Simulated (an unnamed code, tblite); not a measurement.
# Co(NH2)2 (CoN2H4): spin states and exact exchange, part 2 of 3

Is the quartet the ground state of Co(NH2)2 (CoN2H4)? Other spin states are computed and compared level by level.

unnamed code, Gaussian basis; as each input shows. Earlier steps stand in the parts before.

**10. Doublet, ωB97M-V/def2-TZVP**

File in.yaml:

```yaml
crystal:
  periodic: [false, false, false]
  atoms:
    - {symbol: Co, position_ang: [-0.009702, 0.011154, 0.000108]}
    - {symbol: N, position_ang: [0.004555, -0.014255, 1.786350]}
    - {symbol: H, position_ang: [0.626675, 0.514376, 2.382786]}
    - {symbol: H, position_ang: [-0.610882, -0.556189, 2.377775]}
    - {symbol: N, position_ang: [-0.009490, 0.019838, -1.786414]}
    - {symbol: H, position_ang: [0.619139, 0.546680, -2.377504]}
    - {symbol: H, position_ang: [-0.620294, -0.521615, -2.383101]}
basis:
  gaussian: {orbitals: def2-TZVP, initial_orbitals: start.molden}
magnetization: {spin_polarized: true, initial_magnetization: 1}
hamiltonian: {xc: {name: wB97M-V}}
scf: {omitted_lower_state_checks: [starts]}
output: {orbitals: {seedname: orbitals}}
```

The run is started by

```sh
$ dft run in.yaml --threads 2 --pin off --events-out ev --progress --plain --max-ram 4352MiB
```

Standard output, shortened:

```text
Functional definition: wB97M-V
  name "wB97M-V"
  cite "Mardirossian & Head-Gordon, J. Chem. Phys. 144, 214110 (2016) doi:10.1063/1.4952647"
  cite "Becke, J. Chem. Phys. 107, 8554 (1997) doi:10.1063/1.475007"
  cite "Vydrov & Van Voorhis, J. Chem. Phys. 133, 244103 (2010) doi:10.1063/1.3521275"
  # Of w^i u^j: cxij and so on, Table III.
[...]
  gx(w, u) = 1 - cx + cx01*u + cx10*w
[...]
1006 factors; their error is unknown
217 factors; integrals over basis functions are off by at most 3.1e-5 eV
[...]
mean field -40669.92382776 eV, -1494.5921336057 hartree, gradient 7.2e-6 eV, S^2 1.251541; 0 other end points of the search recorded, 0 dependent functions left out
reference -40669.92387864 eV, -1494.5921354755 hartree; 23, 22 occupied and 108, 109 virtual orbitals, 1006 factors
Total energy: -40669.92387864 eV, -1494.5921354755 hartree
Checks for a lower state left out: starts
```

Run time: 21 s. Hardware: 2 threads of Intel Xeon 6975P-C, shared host; peak memory 0.66 GiB.

From the report: HOMO -8.78 eV, LUMO -0.37 eV (over both spins); ⟨S²⟩ 1.252 (pure: 0.75). Doubts: spin contamination.

**11. Doublet, r2SCANh-D4/def2-TZVP**

Changes to in.yaml since step 10:

```diff
@@ -13,3 +13,3 @@
 magnetization: {spin_polarized: true, initial_magnetization: 1}
-hamiltonian: {xc: {name: wB97M-V}}
+hamiltonian: {xc: {name: r2SCANh}, dispersion: d4}
 scf: {omitted_lower_state_checks: [starts]}
```

The command is unchanged.

Standard output, shortened:

```text
Functional definition: r2SCANh
  name "r2SCANh"
  cite "Bursch, Neugebauer, Ehlert & Grimme, J. Chem. Phys. 156, 134105 (2022) doi:10.1063/5.0086040"
  cite "Furness, Kaplan, Ning, Perdew & Sun, J. Phys. Chem. Lett. 11, 8208 (2020) doi:10.1021/acs.jpclett.0c02405"
  cite "Furness, Kaplan, Ning, Perdew & Sun, J. Phys. Chem. Lett. 11, 9248 (2020) doi:10.1021/acs.jpclett.0c03077"
  parent r2scan
[...]
962 factors; their error is unknown
[...]
mean field -40670.97682752 eV, -1494.6308306330 hartree, gradient 9.1e-6 eV, S^2 1.453252; 0 other end points of the search recorded, 0 dependent functions left out
reference -40670.97684426 eV, -1494.6308312482 hartree; 23, 22 occupied and 108, 109 virtual orbitals, 962 factors
Total energy: -40670.99944778 eV, -1494.6316619125 hartree
Checks for a lower state left out: starts
```

Run time: 8 s. Hardware: 2 threads of Intel Xeon 6975P-C, shared host.

Report: HOMO -5.45 eV, LUMO -3.03 eV (over both spins); ⟨S²⟩ 1.453 (pure: 0.75). Doubts: spin contamination.

**12. Doublet, LDA/def2-TZVP**

Changes to in.yaml since step 11:

```diff
@@ -13,3 +13,3 @@
 magnetization: {spin_polarized: true, initial_magnetization: 1}
-hamiltonian: {xc: {name: r2SCANh}, dispersion: d4}
+hamiltonian: {xc: lda}
 scf: {omitted_lower_state_checks: [starts]}
```

The command is unchanged.

Standard output, shortened:

```text
Functional definition: SPW92
  name "SPW92"
  cite "Dirac, Proc. Camb. Phil. Soc. 26, 376 (1930) doi:10.1017/S0305004100016108"
  cite "Slater, Phys. Rev. 81, 385 (1951) doi:10.1103/PhysRev.81.385"
  cite "Perdew & Wang, Phys. Rev. B 45, 13244 (1992) doi:10.1103/PhysRevB.45.13244"
[...]
940 factors; their error is unknown
[...]
mean field -40579.75291990 eV, -1491.2784138619 hartree, gradient 8.9e-6 eV, S^2 0.775807; 0 other end points of the search recorded, 0 dependent functions left out
reference -40579.75296195 eV, -1491.2784154072 hartree; 23, 22 occupied and 108, 109 virtual orbitals, 940 factors
Total energy: -40579.75296195 eV, -1491.2784154072 hartree
Checks for a lower state left out: starts
```

It took 1.7 s on 2 threads of Intel Xeon 6975P-C, shared host.

HOMO -4.38 eV, LUMO -4.11 eV (over both spins); ⟨S²⟩ 0.776 (pure: 0.75).

**13. Doublet, PBE-QIDH/def2-TZVP**

Changes to in.yaml since step 12:

```diff
@@ -13,4 +13,3 @@
 magnetization: {spin_polarized: true, initial_magnetization: 1}
-hamiltonian: {xc: lda}
+hamiltonian: {xc: {name: PBE-QIDH}}
 scf: {omitted_lower_state_checks: [starts]}
-output: {orbitals: {seedname: orbitals}}
```

The command is unchanged.

Standard output, shortened:

```text
Functional definition: PBE-QIDH
  name "PBE-QIDH"
  cite "Brémond, Sancho-García, Pérez-Jiménez & Adamo, J. Chem. Phys. 141, 031101 (2014) doi:10.1063/1.4890314"
  cite "Perdew, Burke & Ernzerhof, Phys. Rev. Lett. 77, 3865 (1996) doi:10.1103/PhysRevLett.77.3865"
[...]
1037 factors; integrals over basis functions are off by at most 8.8e-4 eV
[...]
mean field -40648.08013115 eV, -1493.7893925614 hartree, gradient 1.4e-6 eV, S^2 1.717797; 0 other end points of the search recorded, 0 dependent functions left out
7 core orbitals not correlated: weight in the atoms' cores, before any rotation towards them, 1.000 or more for the frozen orbitals, at most 0.000 for the correlated occupied ones
reference -40648.08014515 eV, -1493.7893930759 hartree; 16, 15 occupied and 108, 109 virtual orbitals, 1037 factors
second order -28.92308294 eV of doubles, -0.00000000 eV of singles
Total energy: -40657.72117280 eV, -1494.1436943071 hartree
Checks for a lower state left out: starts
```

Run time: 7.5 s. Hardware: 2 threads of Intel Xeon 6975P-C, shared host.

Report: ⟨S²⟩ 1.718 (pure: 0.75). Doubts: spin contamination.

**14. Doublet, B2PLYP/def2-TZVP**

Changes to in.yaml since step 13:

```diff
@@ -13,3 +13,3 @@
 magnetization: {spin_polarized: true, initial_magnetization: 1}
-hamiltonian: {xc: {name: PBE-QIDH}}
+hamiltonian: {xc: {name: B2PLYP}}
 scf: {omitted_lower_state_checks: [starts]}
```

The command is unchanged.

Standard output, shortened:

```text
Functional definition: B2PLYP
  name "B2PLYP"
  cite "Grimme, J. Chem. Phys. 124, 034108 (2006) doi:10.1063/1.2148954"
  cite "Becke, Phys. Rev. A 38, 3098 (1988) doi:10.1103/PhysRevA.38.3098"
  cite "Lee, Yang & Parr, Phys. Rev. B 37, 785 (1988) doi:10.1103/PhysRevB.37.785"
[...]
1037 factors; integrals over basis functions are off by at most 8.8e-4 eV
[...]
mean field -40656.21366423 eV, -1494.0882943891 hartree, gradient 2.9e-6 eV, S^2 1.648418; 0 other end points of the search recorded, 0 dependent functions left out
7 core orbitals not correlated: weight in the atoms' cores, before any rotation towards them, 1.000 or more for the frozen orbitals, at most 0.000 for the correlated occupied ones
reference -40656.21381415 eV, -1494.0882998984 hartree; 16, 15 occupied and 108, 109 virtual orbitals, 1037 factors
second order -32.46189158 eV of doubles, -0.00000000 eV of singles
Total energy: -40664.97852488 eV, -1494.4103970767 hartree
Checks for a lower state left out: starts
```

It took 19 s on 2 threads of Intel Xeon 6975P-C, shared host.

⟨S²⟩ 1.648 (pure: 0.75). Doubts: spin contamination.

**15. Doublet, BLYP-D4/def2-TZVP**

Changes to in.yaml since step 14:

```diff
@@ -13,3 +13,4 @@
 magnetization: {spin_polarized: true, initial_magnetization: 1}
-hamiltonian: {xc: {name: B2PLYP}}
+hamiltonian: {xc: {name: BLYP}, dispersion: d4}
 scf: {omitted_lower_state_checks: [starts]}
+output: {orbitals: {seedname: orbitals}}
```

The command is unchanged.

Standard output, shortened:

```text
Functional definition: BLYP
  name "BLYP"
  cite "Becke, Phys. Rev. A 38, 3098 (1988) doi:10.1103/PhysRevA.38.3098"
  cite "Lee, Yang & Parr, Phys. Rev. B 37, 785 (1988) doi:10.1103/PhysRevB.37.785"
[...]
940 factors; their error is unknown
[...]
mean field -40675.55630579 eV, -1494.7991233556 hartree, gradient 5.5e-6 eV, S^2 0.794628; 0 other end points of the search recorded, 0 dependent functions left out
reference -40675.55661896 eV, -1494.7991348643 hartree; 23, 22 occupied and 108, 109 virtual orbitals, 940 factors
Total energy: -40675.75253555 eV, -1494.8063346661 hartree
Checks for a lower state left out: starts
```

Run time: 3.9 s. Hardware: 2 threads of Intel Xeon 6975P-C, shared host.

HOMO -4.24 eV, LUMO -3.73 eV (over both spins); ⟨S²⟩ 0.795 (pure: 0.75).

**16. Doublet, B97M-V/def2-TZVP**

Changes to in.yaml since step 15:

```diff
@@ -13,3 +13,3 @@
 magnetization: {spin_polarized: true, initial_magnetization: 1}
-hamiltonian: {xc: {name: BLYP}, dispersion: d4}
+hamiltonian: {xc: {name: B97M-V}}
 scf: {omitted_lower_state_checks: [starts]}
```

The command is unchanged.

Standard output, shortened:

```text
Functional definition: B97M-V
  name "B97M-V"
  cite "Mardirossian & Head-Gordon, J. Chem. Phys. 142, 074111 (2015) doi:10.1063/1.4907719"
  cite "Becke, J. Chem. Phys. 107, 8554 (1997) doi:10.1063/1.475007"
  cite "Vydrov & Van Voorhis, J. Chem. Phys. 133, 244103 (2010) doi:10.1063/1.3521275"
  # Of w^i u^j: cxij and so on, Table III.
[...]
  gx(w, u) = cx00 + cx01*u + cx02*u^2 + (cx10 + cx11*u)*w
[...]
      + integral(e_c_pw_mod_opposite_spin*gos(b97_w_opposite, b97_u_opposite)) + vv10(b, c)
[...]
940 factors; their error is unknown
[...]
mean field -40665.05988522 eV, -1494.4133870144 hartree, gradient 9.2e-6 eV, S^2 1.119638; 0 other end points of the search recorded, 0 dependent functions left out
reference -40665.05994948 eV, -1494.4133893756 hartree; 23, 22 occupied and 108, 109 virtual orbitals, 940 factors
Total energy: -40665.05994948 eV, -1494.4133893756 hartree
Checks for a lower state left out: starts
```

Run time: 14 s. Hardware: 2 threads of Intel Xeon 6975P-C, shared host.

HOMO -4.69 eV, LUMO -3.61 eV (over both spins); ⟨S²⟩ 1.120 (pure: 0.75). Doubts: spin contamination.

**17. Doublet, ωB97X-V/def2-TZVP**

Changes to in.yaml since step 16:

```diff
@@ -13,3 +13,3 @@
 magnetization: {spin_polarized: true, initial_magnetization: 1}
-hamiltonian: {xc: {name: B97M-V}}
+hamiltonian: {xc: {name: wB97X-V}}
 scf: {omitted_lower_state_checks: [starts]}
```

Launched as before.

Standard output, shortened:

```text
Functional definition: wB97X-V
  name "wB97X-V"
  cite "Mardirossian & Head-Gordon, Phys. Chem. Chem. Phys. 16, 9904 (2014) doi:10.1039/C3CP54374A"
  cite "Becke, J. Chem. Phys. 107, 8554 (1997) doi:10.1063/1.475007"
  cite "Vydrov & Van Voorhis, J. Chem. Phys. 133, 244103 (2010) doi:10.1063/1.3521275"
[...]
      + integral(e_c_pw_opposite_spin*poly(b97_u_opposite, cos0, cos1)) + vv10(b, c)
[...]
1006 factors; their error is unknown
217 factors; integrals over basis functions are off by at most 3.1e-5 eV
[...]
mean field -40668.21298935 eV, -1494.5292614537 hartree, gradient 5.3e-6 eV, S^2 1.362398; 0 other end points of the search recorded, 0 dependent functions left out
reference -40668.21298738 eV, -1494.5292613814 hartree; 23, 22 occupied and 108, 109 virtual orbitals, 1006 factors
Total energy: -40668.21298738 eV, -1494.5292613814 hartree
Checks for a lower state left out: starts
```

Wall time 21 s (2 threads of Intel Xeon 6975P-C, shared host); peak memory 0.61 GiB.

HOMO -8.88 eV, LUMO -0.19 eV (over both spins); ⟨S²⟩ 1.362 (pure: 0.75). Doubts: spin contamination.

**18. Doublet, HF/def2-TZVP**

Changes to in.yaml since step 17:

```diff
@@ -13,3 +13,3 @@
 magnetization: {spin_polarized: true, initial_magnetization: 1}
-hamiltonian: {xc: {name: wB97X-V}}
+hamiltonian: {xc: hf}
 scf: {omitted_lower_state_checks: [starts]}
```

The command is unchanged.

Standard output, shortened:

```text
Functional definition: HF
  name "HF"
  cite "Fock, Z. Phys. 61, 126 (1930) doi:10.1007/BF01340294"
  parent pbe
[...]
1185 factors; their error is unknown
[...]
mean field -40616.49707063 eV, -1492.6287364951 hartree, gradient 4.0e-6 eV, S^2 1.718984; 0 other end points of the search recorded, 0 dependent functions left out
reference -40616.49707063 eV, -1492.6287364951 hartree; 23, 22 occupied and 108, 109 virtual orbitals, 1185 factors
Total energy: -40616.49707063 eV, -1492.6287364951 hartree
Checks for a lower state left out: starts
```

Wall time 3.5 s (2 threads of Intel Xeon 6975P-C, shared host).

HOMO -9.49 eV, LUMO 1.27 eV (over both spins); ⟨S²⟩ 1.719 (pure: 0.75). Doubts: spin contamination.

**19. Doublet, revPBE-D4/def2-TZVP**

Changes to in.yaml since step 18:

```diff
@@ -13,3 +13,3 @@
 magnetization: {spin_polarized: true, initial_magnetization: 1}
-hamiltonian: {xc: hf}
+hamiltonian: {xc: {name: revPBE}, dispersion: d4}
 scf: {omitted_lower_state_checks: [starts]}
```

Same command.

Standard output, shortened:

```text
Functional definition: revPBE
  name "revPBE"
  cite "Zhang & Yang, Phys. Rev. Lett. 80, 890 (1998) doi:10.1103/PhysRevLett.80.890"
  cite "Perdew, Burke & Ernzerhof, Phys. Rev. Lett. 77, 3865 (1996) doi:10.1103/PhysRevLett.77.3865"
[...]
940 factors; their error is unknown
[...]
mean field -40670.68187309 eV, -1494.6199912579 hartree, gradient 9.3e-6 eV, S^2 0.921611; 0 other end points of the search recorded, 0 dependent functions left out
reference -40670.68192760 eV, -1494.6199932611 hartree; 23, 22 occupied and 108, 109 virtual orbitals, 940 factors
Total energy: -40670.95566372 eV, -1494.6300528777 hartree
Checks for a lower state left out: starts
```

Wall time 3.6 s (2 threads of Intel Xeon 6975P-C, shared host).

HOMO -4.22 eV, LUMO -3.72 eV (over both spins); ⟨S²⟩ 0.922 (pure: 0.75). Doubts: spin contamination.

**20. Doublet, B3LYP-D4/def2-TZVP**

Changes to in.yaml since step 19:

```diff
@@ -13,3 +13,3 @@
 magnetization: {spin_polarized: true, initial_magnetization: 1}
-hamiltonian: {xc: {name: revPBE}, dispersion: d4}
+hamiltonian: {xc: {name: B3LYP}, dispersion: d4}
 scf: {omitted_lower_state_checks: [starts]}
```

The command is unchanged.

Standard output, shortened:

```text
Functional definition: B3LYP
  name "B3LYP"
  cite "Stephens, Devlin, Chabalowski & Frisch, J. Phys. Chem. 98, 11623 (1994) doi:10.1021/j100096a001"
  cite "Becke, Phys. Rev. A 38, 3098 (1988) doi:10.1103/PhysRevA.38.3098"
  cite "Lee, Yang & Parr, Phys. Rev. B 37, 785 (1988) doi:10.1103/PhysRevB.37.785"
  cite "Vosko, Wilk & Nusair, Can. J. Phys. 58, 1200 (1980) doi:10.1139/p80-159"
[...]
1006 factors; their error is unknown
[...]
mean field -40674.94948230 eV, -1494.7768230034 hartree, gradient 8.4e-6 eV, S^2 1.255528; 0 other end points of the search recorded, 0 dependent functions left out
reference -40674.94972035 eV, -1494.7768317517 hartree; 23, 22 occupied and 108, 109 virtual orbitals, 1006 factors
Total energy: -40675.09326115 eV, -1494.7821067788 hartree
Checks for a lower state left out: starts
```

It took 5.5 s on 2 threads of Intel Xeon 6975P-C, shared host.

HOMO -6.03 eV, LUMO -2.82 eV (over both spins); ⟨S²⟩ 1.256 (pure: 0.75). Doubts: spin contamination.

**21. Doublet, BHLYP-D4/def2-TZVP**

Changes to in.yaml since step 20:

```diff
@@ -13,3 +13,3 @@
 magnetization: {spin_polarized: true, initial_magnetization: 1}
-hamiltonian: {xc: {name: B3LYP}, dispersion: d4}
+hamiltonian: {xc: {name: BHLYP}, dispersion: d4}
 scf: {omitted_lower_state_checks: [starts]}
```

Same command.

Standard output, shortened:

```text
Functional definition: BHLYP
  name "BHLYP"
  cite "Becke, J. Chem. Phys. 98, 1372 (1993) doi:10.1063/1.464304"
  cite "Becke, Phys. Rev. A 38, 3098 (1988) doi:10.1103/PhysRevA.38.3098"
  cite "Lee, Yang & Parr, Phys. Rev. B 37, 785 (1988) doi:10.1103/PhysRevB.37.785"
[...]
1100 factors; their error is unknown
[...]
mean field -40670.09078725 eV, -1494.5982692540 hartree, gradient 9.5e-6 eV, S^2 1.628251; 0 other end points of the search recorded, 0 dependent functions left out
reference -40670.09094791 eV, -1494.5982751579 hartree; 23, 22 occupied and 108, 109 virtual orbitals, 1100 factors
Total energy: -40670.20325469 eV, -1494.6024023560 hartree
Checks for a lower state left out: starts
```

Wall time 7.5 s (2 threads of Intel Xeon 6975P-C, shared host).

HOMO -7.74 eV, LUMO -0.80 eV (over both spins); ⟨S²⟩ 1.628 (pure: 0.75). Doubts: spin contamination.

[end of part 2 of 3]
